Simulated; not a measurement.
A run of the program is set up as follows.

Contents of input.yaml:

```yaml
crystal:
  lattice:
    - [1.3876679665, 0.801170474, 4.6447711807]
    - [-1.3876679665, 0.801170474, 4.6447711807]
    - [0.0, -1.602340948, 4.6447711807]
  atoms:
    - { symbol: Pd, position: [0.5, 0.5, 0.5] }
    - { symbol: Mo, position: [0.0, 0.0, 0.0] }
hamiltonian:
  xc: pbesol
  pseudopotentials: { kind: paw_fr }
magnetization:
  noncollinear: true
  spin_orbit: true
kpoints:
  mp_grid: { grid: [11, 11, 11] }
  band_path:
    path:
      - [[0.0, 0.0, 0.0], [0.5, 0.0, 0.0], [0.5, 0.1865015643, -0.1865015643]]
      - [[0.8134984357, 0.5, 0.1865015643], [0.5, 0.5, 0.5], [0.0, 0.0, 0.0], [0.3432507822, 0.0, -0.3432507822]]
      - [[0.6567492178, 0.3432507822, 0.0], [0.5, 0.5, 0.0], [0.6567492178, 0.6567492178, 0.1865015643], [0.5, 0.5, 0.5]]
      - [[0.5, 0.0, 0.0], [0.8134984357, 0.3432507822, 0.3432507822]]
    npoints: 14
scf:
  occupations: { method: fermi_dirac, width: 0.05 }
  n_extra_bands: 6
output:
  forces: true
  stress: true
  eigenvalues: true
  fatbands: false
```

Potentials or basis: built-in PAW.

Launch:

```bash
$ dft run input.yaml --threads 2 --pin off --max-ram 5632MiB --backend cpu --events-out ev --progress --plain --runs-dir out
```

Predict the pressure.

-9.9 GPa.

Predict the band gap on the k mesh.

none (metal or under the smearing width).

Levels at the corners of the path, in eV from the Fermi level:
| point | band 30 | band 31 | band 32 | band 33 | band 34 | band 35 |
| --- | --- | --- | --- | --- | --- | --- |
| Γ | -2.26 | -0.15 | -0.15 | -0.03 | -0.03 | 0.48 |
| L | -1.10 | -0.56 | -0.56 | 0.93 | 0.93 | 3.58 |
| B1 | -0.70 | -0.26 | -0.26 | 0.29 | 0.29 | 1.96 |
| B | -0.70 | -0.26 | -0.26 | 0.29 | 0.29 | 1.96 |
| Z | -1.95 | -1.74 | -1.74 | -0.68 | -0.68 | -0.50 |
| Γ | -2.26 | -0.15 | -0.15 | -0.03 | -0.03 | 0.48 |
| X | -0.63 | -0.27 | -0.27 | 0.27 | 0.27 | 1.84 |
| Q | -0.63 | -0.27 | -0.27 | 0.27 | 0.27 | 1.84 |
| F | 0.39 | 0.77 | 0.77 | 2.08 | 2.08 | 2.53 |
| P1 | -0.58 | 0.79 | 0.79 | 1.80 | 1.80 | 2.83 |
| Z | -1.95 | -1.74 | -1.74 | -0.68 | -0.68 | -0.50 |
| L | -1.10 | -0.56 | -0.56 | 0.93 | 0.93 | 3.58 |
| P | -0.58 | 0.79 | 0.79 | 1.80 | 1.80 | 2.83 |

Caveat: the PAW data sets come from PBE, with cores solved anew for the run's functional, which leaves a small shift of forces and pressure.

The PBEsol band structure with spin-orbit coupling behind this (2 atoms in its input) needed 18 s of wall time on 2 threads of Intel Xeon 6975P-C (Granite Rapids), with a peak memory of 0.63 GiB. The host was shared, so the time is rough. The program was a development build.
